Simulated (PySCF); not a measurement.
# ZrCl₄: electronic structure in real space, part 3 of 4

For ZrCl₄, the scripts below analyse its density (charges, bond critical points, surface potential), see where an electron leaves and enters, compute its lowest excited states, localise its valence orbitals and measure its response to a uniform field.

PySCF 2.14.0; Gaussian basis, gas phase. Earlier steps stand in the parts before.

## (5) Excited states (LC-wPBE/def2-svpd)

input.py reads:

```python
import numpy as np
from pyscf import gto, scf, dft, tdscf
from pyscf.scf import atom_ks, atom_hf
from scipy.linalg import block_diag

def solve(mol, dm0=None, hcore=None):
    mf = (dft.UKS if mol.spin else dft.RKS)(mol, xc='lc_wpbe')
    mf.grids.level = 3
    mf = mf.density_fit(auxbasis='def2-universal-jkfit')
    mf.conv_tol, mf.max_cycle = 1e-8, 80
    if hcore is not None:
        mf.get_hcore = lambda *args: hcore
    mf.kernel(dm0)
    if not mf.converged:
        mf = mf.newton().run(mf.mo_coeff, mf.mo_occ, max_cycle=30)
    assert mf.converged, 'SCF not converged'
    return mf

mol = gto.M(atom='''
Cl    -1.27325     1.29961    -1.32538
Zr    -0.00076     0.00012    -0.00036
Cl     1.27407     1.29930     1.32618
Cl     1.32746    -1.29937    -1.27249
Cl    -1.32649    -1.29981     1.27254
''', basis='def2-svpd', ecp={'Zr': 'def2-svpd'}, charge=0, spin=0, verbose=4)
mf = solve(mol)
td = mf.TDA()
td.nstates, td.singlet, td.conv_tol = 6, True, 1e-5
td.kernel()
td.analyze()
x, y = np.array([p[0] for p in td.xy]), np.array([p[1] + 0 * p[0] for p in td.xy])
f, mu = td.oscillator_strength(), td.transition_dipole()
nto = [td.get_nto(state=i + 1, verbose=4) for i in range(len(td.e))]
# spherically averaged free atoms, for the promolecule
atom_ks.AtomSphAverageRKS.init_guess_by_vsap = lambda self, mol=None: self.init_guess_by_minao(mol)  # core potentials
atm = atom_ks.get_atm_nrks(mol, xc='lc_wpbe')
pro = block_diag(*[(atm[a[0]][2] * atm[a[0]][3]) @ atm[a[0]][2].T for a in mol._atom])
np.savez('result.npz', e=td.e, f=f, ok=td.converged, w=[n[0] for n in nto], nto=[n[1] for n in nto], x=x, y=y, c=mf.mo_coeff, occ=mf.mo_occ, eps=mf.mo_energy, pro=pro, mu=mu)
```

Started as:

```sh
$ OMP_NUM_THREADS=1 python input.py
```

Standard output:

```text
[ENV] PYSCF_TMPDIR <dir>
[ENV] PYSCF_MAX_MEMORY 1650
[INPUT] verbose = 4
[INPUT] num. atoms = 5
[INPUT] num. electrons = 80
[INPUT] charge = 0
[INPUT] spin (= nelec alpha-beta = 2S) = 0
[INPUT] symmetry False subgroup None
[INPUT] Mole.unit = angstrom
[INPUT] Symbol           X                Y                Z      unit          X                Y                Z       unit  Magmom
[INPUT]  1 Cl    -1.273250000000   1.299610000000  -1.325380000000 AA   -2.406093788102   2.455906968746  -2.504605210976 Bohr   0.0
[INPUT]  2 Zr    -0.000760000000   0.000120000000  -0.000360000000 AA   -0.001436191855   0.000226767135  -0.000680301405 Bohr   0.0
[INPUT]  3 Cl     1.274070000000   1.299300000000   1.326180000000 AA    2.407643363525   2.455321153647   2.506116991876 Bohr   0.0
[INPUT]  4 Cl     1.327460000000  -1.299370000000  -1.272490000000 AA    2.508535841315  -2.455453434476  -2.404657596248 Bohr   0.0
[INPUT]  5 Cl    -1.326490000000  -1.299810000000   1.272540000000 AA   -2.506702806974  -2.456284913971   2.404752082554 Bohr   0.0

nuclear repulsion = 441.378160093316
number of shells = 56
number of NR pGTOs = 240
number of NR cGTOs = 142
basis = def2-svpd
ecp = {'Zr': 'def2-svpd'}

******** <class 'pyscf.df.df_jk.DFRKS'> ********
method = DFRKS
initial guess = minao
damping factor = 0
level_shift factor = 0
DIIS = <class 'pyscf.scf.diis.CDIIS'>
diis_start_cycle = 1
diis_space = 8
diis_damp = 0
SCF conv_tol = 1e-08
SCF conv_tol_grad = None
SCF max_cycles = 80
direct_scf = False
XC library pyscf.dft.libxc version 7.0.0
    S. Lehtola, C. Steigemann, M. J.T. Oliveira, and M. A.L. Marques.,  SoftwareX 7, 1–5 (2018)
XC functionals = lc_wpbe
    O. A. Vydrov and G. E. Scuseria.,  J. Chem. Phys. 125, 234109 (2006)
radial grids:
    Treutler-Ahlrichs [JCP 102, 346 (1995); DOI:10.1063/1.469408] (M4) radial grids

becke partition: Becke, JCP 88, 2547 (1988); DOI:10.1063/1.454033
pruning grids: <function nwchem_prune at 0x79a80458b600>
grids dens level: 3
symmetrized grids: False
atomic radii adjust function: <function treutler_atomic_radii_adjust at 0x79a80458bba0>
small_rho_cutoff = 0
Set gradient conv threshold to 0.0001
Initial guess from minao.
tot grids = 97912
******** <class 'pyscf.df.df.DF'> ********
auxbasis = auxmol.basis = def2-universal-jkfit
init E= -1881.10708332841
  HOMO = -0.617631475948232  LUMO = -0.363808395705782  gap/eV = 6.90688
cycle= 1 E= -1887.00572989796  delta_E= -5.9  |g|= 0.618  |ddm|= 4.37
  HOMO = -0.428849046513158  LUMO = 0.0471247613698742  gap/eV = 12.95191
cycle= 2 E= -1887.0325490663  delta_E= -0.0268  |g|= 0.517  |ddm|= 1.73
  HOMO = -0.454830114311026  LUMO = -0.0116168337759099  gap/eV = 12.06045
cycle= 3 E= -1887.10827344679  delta_E= -0.0757  |g|= 0.0746  |ddm|= 0.778
  HOMO = -0.465298728055442  LUMO = -0.0109260119722859  gap/eV = 12.36411
cycle= 4 E= -1887.10984122484  delta_E= -0.00157  |g|= 0.0154  |ddm|= 0.109
  HOMO = -0.463060304749468  LUMO = -0.00943241407092244  gap/eV = 12.34384
cycle= 5 E= -1887.10992137977  delta_E= -8.02e-05  |g|= 0.00279  |ddm|= 0.0268
  HOMO = -0.46337512990592  LUMO = -0.00953492287030019  gap/eV = 12.34962
cycle= 6 E= -1887.10992742526  delta_E= -6.05e-06  |g|= 0.000814  |ddm|= 0.00814
  HOMO = -0.463335079477124  LUMO = -0.00957534893375091  gap/eV = 12.34743
cycle= 7 E= -1887.10992802928  delta_E= -6.04e-07  |g|= 0.000207  |ddm|= 0.00273
  HOMO = -0.463351852753322  LUMO = -0.00955136458366648  gap/eV = 12.34854
cycle= 8 E= -1887.10992808095  delta_E= -5.17e-08  |g|= 3.3e-05  |ddm|= 0.000788
  HOMO = -0.463349815670096  LUMO = -0.00954869487849796  gap/eV = 12.34856
cycle= 9 E= -1887.10992808206  delta_E= -1.11e-09  |g|= 1.11e-05  |ddm|= 0.000118
  HOMO = -0.463351601447407  LUMO = -0.00955006781155732  gap/eV = 12.34857
Extra cycle  E= -1887.1099280821  delta_E= -3.46e-11  |g|= 7.28e-06  |ddm|= 2.41e-05
converged SCF energy = -1887.1099280821

******** <class 'pyscf.tdscf.rks.TDA'> for <class 'pyscf.df.df_jk.DFRKS'> ********
nstates = 6 singlet
deg_eia_thresh = 1.000e-03
wfnsym = None
conv_tol = 1e-05
eigh lindep = 1e-12
eigh level_shift = 0
eigh max_cycle = 100

Excitation energies (eV)
[6.63573416 6.63673464 6.63736507 6.90078839 6.90209642 6.90275624]

** Singlet excitation energies and oscillator strengths **
Excited State   1:      6.63573 eV    186.84 nm  f=0.0000
      38 -> 42        0.31408
      39 -> 41        0.19176
      39 -> 42       -0.12161
      40 -> 41       -0.56590
Excited State   2:      6.63673 eV    186.82 nm  f=0.0000
      38 -> 41       -0.52008
      39 -> 41        0.13122
      39 -> 42        0.18991
      40 -> 42        0.38665
Excited State   3:      6.63737 eV    186.80 nm  f=0.0000
      38 -> 41       -0.22790
      38 -> 42       -0.22095
      39 -> 41        0.10872
      39 -> 42       -0.59712
Excited State   4:      6.90079 eV    179.67 nm  f=0.0370
      35 -> 41       -0.23555
      36 -> 42        0.12009
      37 -> 42        0.11748
      38 -> 41       -0.12308
      38 -> 42        0.47373
      39 -> 41       -0.24521
      39 -> 42       -0.15298
      40 -> 41        0.21707
Excited State   5:      6.90210 eV    179.63 nm  f=0.0374
      35 -> 42        0.11745
      36 -> 42       -0.23632
      37 -> 42        0.12452
      38 -> 41        0.20218
      38 -> 42        0.17175
      39 -> 41        0.46693
      40 -> 41        0.24426
      40 -> 42        0.13922
Excited State   6:      6.90276 eV    179.62 nm  f=0.0376
      35 -> 42       -0.11814
      36 -> 42       -0.11168
      37 -> 41        0.25349
      38 -> 41       -0.24804
      39 -> 41        0.20028
      39 -> 42        0.16210
      40 -> 41        0.10314
      40 -> 42       -0.47840

** Transition electric dipole moments (AU) **
state          X           Y           Z        Dip. S.      Osc.
  1        -0.0010     -0.0020      0.0018      0.0000      0.0000
  2         0.0004     -0.0016     -0.0015      0.0000      0.0000
  3         0.0004      0.0005     -0.0003      0.0000      0.0000
  4        -0.1423      0.3271     -0.3026      0.2188      0.0370
  5         0.4346      0.0250     -0.1775      0.2210      0.0374
  6         0.1082      0.3364      0.3125      0.2225      0.0376

WARN: ECP detected. Skipping calculation of transition velocity and magnetic dipole moments, which have not yet been implemented.

State 1: 6.63573 eV  NTO largest component 0.7178011955159613
    occ-NTO: -0.317638 (MO #39) + 0.947693 (MO #40)
    vir-NTO: 0.997943 (MO #41)
State 2: 6.63673 eV  NTO largest component 0.5826086392641954
    occ-NTO: 0.955472 (MO #38)
    vir-NTO: 0.989739 (MO #41)
State 3: 6.63737 eV  NTO largest component 0.819008780503843
    occ-NTO: 0.327949 (MO #38) + 0.942002 (MO #39)
    vir-NTO: 0.997027 (MO #42)
State 4: 6.90079 eV  NTO largest component 0.580205435463072
    occ-NTO: 0.911606 (MO #38)
    vir-NTO: 0.975436 (MO #42)
State 5: 6.9021 eV  NTO largest component 0.6816474833564276
    occ-NTO: 0.395536 (MO #38) + 0.773259 (MO #39) + 0.457646 (MO #40)
    vir-NTO: 0.980945 (MO #41)
State 6: 6.90276 eV  NTO largest component 0.5863252666624474
    occ-NTO: 0.907520 (MO #40)
    vir-NTO: 0.978976 (MO #42)
Spherically averaged atomic KS for {'Cl', 'Zr'}

******** <class 'pyscf.scf.atom_ks.AtomSphAverageRKS'> ********
method = AtomSphAverageRKS
initial guess = vsap
damping factor = 0
level_shift factor = 0
diis_start_cycle = 1
diis_space = 12
SCF conv_tol = 1e-09
SCF conv_tol_grad = None
SCF max_cycles = 50
direct_scf = True
direct_scf_tol = 1e-13
XC library pyscf.dft.libxc version 7.0.0
    S. Lehtola, C. Steigemann, M. J.T. Oliveira, and M. A.L. Marques.,  SoftwareX 7, 1–5 (2018)
XC functionals = lc_wpbe
    O. A. Vydrov and G. E. Scuseria.,  J. Chem. Phys. 125, 234109 (2006)
radial grids:
    Treutler-Ahlrichs [JCP 102, 346 (1995); DOI:10.1063/1.469408] (M4) radial grids

becke partition: Becke, JCP 88, 2547 (1988); DOI:10.1063/1.454033
pruning grids: <function nwchem_prune at 0x79a80458b600>
grids dens level: 3
symmetrized grids: False
atomic radii adjust function: <function treutler_atomic_radii_adjust at 0x79a80458bba0>
User specified grid scheme (100, 434)
small_rho_cutoff = 0
Set gradient conv threshold to 3.16228e-05
tot grids = 23744
init E= -18.3159091158992
cycle= 1 E= -18.3500013105365  delta_E= -0.0341  |g|=    0  |ddm|= 0.175
cycle= 2 E= -18.3500309864568  delta_E= -2.97e-05  |g|=    0  |ddm|= 0.0111
cycle= 3 E= -18.3500329676816  delta_E= -1.98e-06  |g|=    0  |ddm|= 0.00661
cycle= 4 E= -18.3500331937701  delta_E= -2.26e-07  |g|=    0  |ddm|= 0.00145
cycle= 5 E= -18.350033223865  delta_E= -3.01e-08  |g|=    0  |ddm|= 0.000764
cycle= 6 E= -18.3500332281451  delta_E= -4.28e-09  |g|=    0  |ddm|= 0.000239
cycle= 7 E= -18.3500332288252  delta_E= -6.8e-10  |g|=    0  |ddm|= 5.5e-05
Extra cycle  E= -18.3500332288702  delta_E= -4.5e-11  |g|=    0  |ddm|= 2.9e-05
Atomic HF for atom  Cl  converged. SCF energy = -18.3500332288702

******** <class 'pyscf.scf.atom_ks.AtomSphAverageRKS'> ********
method = AtomSphAverageRKS
initial guess = vsap
damping factor = 0
level_shift factor = 0
diis_start_cycle = 1
diis_space = 12
SCF conv_tol = 1e-09
SCF conv_tol_grad = None
SCF max_cycles = 50
direct_scf = True
direct_scf_tol = 1e-13
XC library pyscf.dft.libxc version 7.0.0
    S. Lehtola, C. Steigemann, M. J.T. Oliveira, and M. A.L. Marques.,  SoftwareX 7, 1–5 (2018)
XC functionals = lc_wpbe
    O. A. Vydrov and G. E. Scuseria.,  J. Chem. Phys. 125, 234109 (2006)
radial grids:
    Treutler-Ahlrichs [JCP 102, 346 (1995); DOI:10.1063/1.469408] (M4) radial grids

becke partition: Becke, JCP 88, 2547 (1988); DOI:10.1063/1.454033
pruning grids: <function nwchem_prune at 0x79a80458b600>
grids dens level: 3
symmetrized grids: False
atomic radii adjust function: <function treutler_atomic_radii_adjust at 0x79a80458bba0>
User specified grid scheme (100, 434)
small_rho_cutoff = 0
Set gradient conv threshold to 3.16228e-05
tot grids = 23792
init E= 400.797173514574
cycle= 1 E= 394.836595154901  delta_E= -5.96  |g|=    0  |ddm|= 2.47
cycle= 2 E= 394.792908221052  delta_E= -0.0437  |g|=    0  |ddm|= 1.66
cycle= 3 E= 394.767743424301  delta_E= -0.0252  |g|=    0  |ddm|= 0.678
cycle= 4 E= 394.765540514787  delta_E= -0.0022  |g|=    0  |ddm|= 0.363
cycle= 5 E= 394.764388864208  delta_E= -0.00115  |g|=    0  |ddm|= 0.147
cycle= 6 E= 394.764292533016  delta_E= -9.63e-05  |g|=    0  |ddm|= 0.0751
cycle= 7 E= 394.764244542292  delta_E= -4.8e-05  |g|=    0  |ddm|= 0.0305
cycle= 8 E= 394.764240329864  delta_E= -4.21e-06  |g|=    0  |ddm|= 0.0156
cycle= 9 E= 394.764238252689  delta_E= -2.08e-06  |g|=    0  |ddm|= 0.00637
cycle= 10 E= 394.764238068585  delta_E= -1.84e-07  |g|=    0  |ddm|= 0.00326
cycle= 11 E= 394.764237977959  delta_E= -9.06e-08  |g|=    0  |ddm|= 0.00133
cycle= 12 E= 394.764237969924  delta_E= -8.03e-09  |g|=    0  |ddm|= 0.000681
cycle= 13 E= 394.764237965968  delta_E= -3.96e-09  |g|=    0  |ddm|= 0.000279
cycle= 14 E= 394.764237965469  delta_E= -5e-10  |g|=    0  |ddm|= 6.94e-05
Extra cycle  E= 394.764237965438  delta_E= -3.01e-11  |g|=    0  |ddm|= 4.63e-05
Atomic HF for atom  Zr  converged. SCF energy = 394.764237965438
```

It took 3.1 min on 1 thread of AMD EPYC 7R43 (Zen 3), shared host; peak memory 0.72 GiB.

## (6) Analysis of result.npz

TDA singlet states:

```csv
state,energy (eV),f,leading pair's weight
S1,6.64,0.000,0.72
S2,6.64,0.000,0.58
S3,6.64,0.000,0.82
S4,6.90,0.037,0.58
S5,6.90,0.037,0.68
S6,6.90,0.038,0.59
```

## (7) Localised orbitals (BP86/def2-svp)

input.py reads:

```python
import numpy as np
from pyscf import gto, scf, dft, lo
from pyscf.data.elements import chemcore

def solve(mol, dm0=None, hcore=None):
    mf = (dft.UKS if mol.spin else dft.RKS)(mol, xc='bp86')
    mf.grids.level = 3
    mf = mf.density_fit(auxbasis='def2-universal-jkfit')
    mf.conv_tol, mf.max_cycle = 1e-8, 80
    if hcore is not None:
        mf.get_hcore = lambda *args: hcore
    mf.kernel(dm0)
    if not mf.converged:
        mf = mf.newton().run(mf.mo_coeff, mf.mo_occ, max_cycle=30)
    assert mf.converged, 'SCF not converged'
    return mf

mol = gto.M(atom='''
Cl    -1.27325     1.29961    -1.32538
Zr    -0.00076     0.00012    -0.00036
Cl     1.27407     1.29930     1.32618
Cl     1.32746    -1.29937    -1.27249
Cl    -1.32649    -1.29981     1.27254
''', basis='def2-svp', ecp={'Zr': 'def2-svp'}, charge=0, spin=0, verbose=4)
mf = solve(mol)
occ_all = mf.mo_coeff[:, mf.mo_occ > 0]
occ = occ_all[:, chemcore(mol):]
bo = lo.Boys(mol, occ)
loc = bo.kernel()
for _ in range(5):
    new, stable = bo.stability(return_status=True)
    if stable:
        break
    loc = bo.kernel(new)
fock, s = mf.get_fock(), mf.get_ovlp()
ortho = lo.orth_ao(mol, 'meta_lowdin')
labels = mol.ao_labels(fmt=None)
vir = loc[:, :0]
both = np.hstack([loc, vir])
p = (ortho.T @ s @ both) ** 2
pop = np.array([p[[l[0] == a for l in labels]].sum(0) for a in range(mol.natm)])
spd = np.array([[p[[l[0] == a and l[2][-1] == k for l in labels]].sum(0) for k in 'spd'] for a in range(mol.natm)])
eps = np.einsum('pi,pq,qi->i', both, fock, both)
for i in np.argsort(eps):
    top = np.argsort(-pop[:, i])[:3]
    print('%3d %s %9.4f Eh ' % (i + 1, 'occ' if i < loc.shape[1] else 'vir', eps[i]), '  '.join('%s%d %.3f' % (mol.atom_symbol(a), a + 1, pop[a, i]) for a in top))
np.savez('result.npz', c=both, nocc=loc.shape[1], pop=pop, spd=spd, eps=eps, e=mf.e_tot)
```

Started as:

```sh
$ OMP_NUM_THREADS=1 python input.py
```

Standard output:

```text
[ENV] PYSCF_TMPDIR <dir>
[ENV] PYSCF_MAX_MEMORY 1650
[INPUT] verbose = 4
[INPUT] num. atoms = 5
[INPUT] num. electrons = 80
[INPUT] charge = 0
[INPUT] spin (= nelec alpha-beta = 2S) = 0
[INPUT] symmetry False subgroup None
[INPUT] Mole.unit = angstrom
[INPUT] Symbol           X                Y                Z      unit          X                Y                Z       unit  Magmom
[INPUT]  1 Cl    -1.273250000000   1.299610000000  -1.325380000000 AA   -2.406093788102   2.455906968746  -2.504605210976 Bohr   0.0
[INPUT]  2 Zr    -0.000760000000   0.000120000000  -0.000360000000 AA   -0.001436191855   0.000226767135  -0.000680301405 Bohr   0.0
[INPUT]  3 Cl     1.274070000000   1.299300000000   1.326180000000 AA    2.407643363525   2.455321153647   2.506116991876 Bohr   0.0
[INPUT]  4 Cl     1.327460000000  -1.299370000000  -1.272490000000 AA    2.508535841315  -2.455453434476  -2.404657596248 Bohr   0.0
[INPUT]  5 Cl    -1.326490000000  -1.299810000000   1.272540000000 AA   -2.506702806974  -2.456284913971   2.404752082554 Bohr   0.0

nuclear repulsion = 441.378160093316
number of shells = 43
number of NR pGTOs = 201
number of NR cGTOs = 103
basis = def2-svp
ecp = {'Zr': 'def2-svp'}

******** <class 'pyscf.df.df_jk.DFRKS'> ********
method = DFRKS
initial guess = minao
damping factor = 0
level_shift factor = 0
DIIS = <class 'pyscf.scf.diis.CDIIS'>
diis_start_cycle = 1
diis_space = 8
diis_damp = 0
SCF conv_tol = 1e-08
SCF conv_tol_grad = None
SCF max_cycles = 80
direct_scf = False
XC library pyscf.dft.libxc version 7.0.0
    S. Lehtola, C. Steigemann, M. J.T. Oliveira, and M. A.L. Marques.,  SoftwareX 7, 1–5 (2018)
XC functionals = bp86
    A. D. Becke.,  Phys. Rev. A 38, 3098 (1988)
    J. P. Perdew.,  Phys. Rev. B 33, 8822 (1986)
radial grids:
    Treutler-Ahlrichs [JCP 102, 346 (1995); DOI:10.1063/1.469408] (M4) radial grids

becke partition: Becke, JCP 88, 2547 (1988); DOI:10.1063/1.454033
pruning grids: <function nwchem_prune at 0x779167d9f600>
grids dens level: 3
symmetrized grids: False
atomic radii adjust function: <function treutler_atomic_radii_adjust at 0x779167d9fba0>
small_rho_cutoff = 0
Set gradient conv threshold to 0.0001
Initial guess from minao.
tot grids = 97912
init E= -1882.10952586495
  HOMO = -0.514381076176491  LUMO = -0.428790596512701  gap/eV = 2.32904
cycle= 1 E= -1886.07430705091  delta_E= -3.96  |g|= 2.67  |ddm|= 4.85
  HOMO = -0.109761546132723  LUMO = 0.0474575048072544  gap/eV = 4.27815
cycle= 2 E= -1884.32698121502  delta_E= 1.75  |g|= 3.44  |ddm|= 6.13
  HOMO = -0.28350438810332  LUMO = -0.0318211651683329  gap/eV = 6.84865
cycle= 3 E= -1887.77960420572  delta_E= -3.45  |g|= 0.404  |ddm|= 4.07
  HOMO = -0.310178627182136  LUMO = -0.127341181592398  gap/eV = 4.97526
cycle= 4 E= -1887.82991999157  delta_E= -0.0503  |g|= 0.146  |ddm|= 0.804
  HOMO = -0.311372014484334  LUMO = -0.113913294750226  gap/eV = 5.37313
cycle= 5 E= -1887.83615434456  delta_E= -0.00623  |g|= 0.0232  |ddm|= 0.18
  HOMO = -0.308149433677604  LUMO = -0.110701349496219  gap/eV = 5.37284
cycle= 6 E= -1887.83628364672  delta_E= -0.000129  |g|= 0.00513  |ddm|= 0.0303
  HOMO = -0.308220525786262  LUMO = -0.110335156760565  gap/eV = 5.38474
cycle= 7 E= -1887.8362914999  delta_E= -7.85e-06  |g|= 0.000555  |ddm|= 0.00559
  HOMO = -0.308166535222163  LUMO = -0.110338984436812  gap/eV = 5.38316
cycle= 8 E= -1887.83629151514  delta_E= -1.52e-08  |g|= 0.000503  |ddm|= 0.00128
  HOMO = -0.308189822223566  LUMO = -0.11034229746824  gap/eV = 5.38371
cycle= 9 E= -1887.83629160027  delta_E= -8.51e-08  |g|= 5.53e-06  |ddm|= 0.000664
  HOMO = -0.308190542657632  LUMO = -0.110342951726627  gap/eV = 5.38371
cycle= 10 E= -1887.83629160028  delta_E= -1.36e-11  |g|= 8.79e-07  |ddm|= 8.62e-06
  HOMO = -0.30819049881949  LUMO = -0.110343178013076  gap/eV = 5.38370
Extra cycle  E= -1887.83629160028  delta_E= -9.09e-13  |g|= 2.56e-06  |ddm|= 3.51e-06
converged SCF energy = -1887.83629160028

******** <class 'pyscf.lo.boys.Boys'> ********
conv_tol = 1e-06
conv_tol_grad = None
max_cycle = 100
max_stepsize = 0.05
max_iters = 20
kf_interval = 5
kf_trust_region = 5
ah_start_tol = 1000000000.0
ah_start_cycle = 1
ah_level_shift = 0
ah_conv_tol = 1e-12
ah_lindep = 1e-14
ah_max_cycle = 40
ah_trust_region = 3
init_guess = atomic
algorithm = ciah
Set conv_tol_grad to 0.000316228
Init f(x)= 82.151420315307  |g|= 14.7302
macro= 1  f(x)= 70.503645509727  delta_f= -11.6478  |g|= 6.93455  4 KF 20 Hx
macro= 2  f(x)= 70.00475198865  delta_f= -0.498894  |g|= 0.833731  4 KF 13 Hx
macro= 3  f(x)= 69.957585241609  delta_f= -0.0471667  |g|= 0.216381  3 KF 13 Hx
macro= 4  f(x)= 69.915509102172  delta_f= -0.0420761  |g|= 1.69188  4 KF 20 Hx
macro= 5  f(x)= 69.87923276963  delta_f= -0.0362763  |g|= 0.532841  3 KF 21 Hx
macro= 6  f(x)= 69.857097607472  delta_f= -0.0221352  |g|= 0.451574  4 KF 21 Hx
macro= 7  f(x)= 69.854861982404  delta_f= -0.00223563  |g|= 0.323144  2 KF 6 Hx
macro= 8  f(x)= 69.854712844034  delta_f= -0.000149138  |g|= 0.0226507  2 KF 7 Hx
macro= 9  f(x)= 69.854448410742  delta_f= -0.000264433  |g|= 0.0501012  1 KF 6 Hx
macro= 10  f(x)= 69.854235898506  delta_f= -0.000212512  |g|= 0.0274955  1 KF 4 Hx
macro= 11  f(x)= 69.853146164853  delta_f= -0.00108973  |g|= 0.456343  2 KF 7 Hx
macro= 12  f(x)= 69.820935658895  delta_f= -0.0322105  |g|= 0.456343  1 KF 4 Hx
macro= 13  f(x)= 68.463266878198  delta_f= -1.35767  |g|= 8.22034  3 KF 20 Hx
macro= 14  f(x)= 67.989451532077  delta_f= -0.473815  |g|= 1.01721  4 KF 20 Hx
macro= 15  f(x)= 67.983297365359  delta_f= -0.00615417  |g|= 0.0404066  2 KF 5 Hx
macro= 16  f(x)= 67.981669017353  delta_f= -0.00162835  |g|= 0.052389  1 KF 4 Hx
macro= 17  f(x)= 67.981201894347  delta_f= -0.000467123  |g|= 0.311177  3 KF 12 Hx
macro= 18  f(x)= 67.976456052963  delta_f= -0.00474584  |g|= 0.00601837  6 KF 22 Hx
macro= 19  f(x)= 67.976455470485  delta_f= -5.82478e-07  |g|= 0.00035897  2 KF 17 Hx
macro= 20  f(x)= 67.976455470485  delta_f= -3.41061e-13  |g|= 4.49033e-05  1 KF 1 Hx
macro X = 20  f(x)= 67.976455470485  |g|= 4.49033e-05  40 intor 53 KF 243 Hx
stability: lowest eigs of H = [0.02892928 0.0289344  0.0289487 ]
Boys wavefunction is stable in the internal stability analysis
  1 occ   -1.4011 Eh  Zr2 0.973  Cl5 0.011  Cl1 0.006
  4 occ   -1.4011 Eh  Zr2 0.973  Cl1 0.011  Cl3 0.006
  3 occ   -1.4010 Eh  Zr2 0.973  Cl3 0.011  Cl1 0.006
  2 occ   -1.4010 Eh  Zr2 0.973  Cl4 0.011  Cl3 0.006
  5 occ   -0.5030 Eh  Cl1 0.815  Zr2 0.182  Cl4 0.002
  9 occ   -0.5027 Eh  Cl5 0.815  Zr2 0.183  Cl3 0.002
 11 occ   -0.5024 Eh  Cl4 0.815  Zr2 0.182  Cl1 0.002
 12 occ   -0.5023 Eh  Cl3 0.815  Zr2 0.182  Cl5 0.002
  6 occ   -0.4377 Eh  Cl1 0.959  Zr2 0.039  Cl5 0.001
 18 occ   -0.4376 Eh  Cl5 0.960  Zr2 0.038  Cl1 0.001
 15 occ   -0.4376 Eh  Cl1 0.963  Zr2 0.034  Cl4 0.001
 10 occ   -0.4376 Eh  Cl1 0.959  Zr2 0.039  Cl3 0.001
 19 occ   -0.4375 Eh  Cl4 0.964  Zr2 0.033  Cl1 0.001
 17 occ   -0.4374 Eh  Cl3 0.960  Zr2 0.038  Cl1 0.001
  7 occ   -0.4374 Eh  Cl5 0.959  Zr2 0.039  Cl4 0.001
 20 occ   -0.4374 Eh  Cl4 0.959  Zr2 0.039  Cl5 0.001
 14 occ   -0.4373 Eh  Cl5 0.964  Zr2 0.033  Cl3 0.001
 16 occ   -0.4373 Eh  Cl3 0.963  Zr2 0.034  Cl5 0.001
 13 occ   -0.4371 Eh  Cl4 0.960  Zr2 0.038  Cl3 0.001
  8 occ   -0.4371 Eh  Cl3 0.959  Zr2 0.039  Cl4 0.001
```

Wall time 12 s (1 thread of AMD EPYC 7R43 (Zen 3), shared host); peak memory 0.42 GiB.

(Continued in part 4 of 4.)
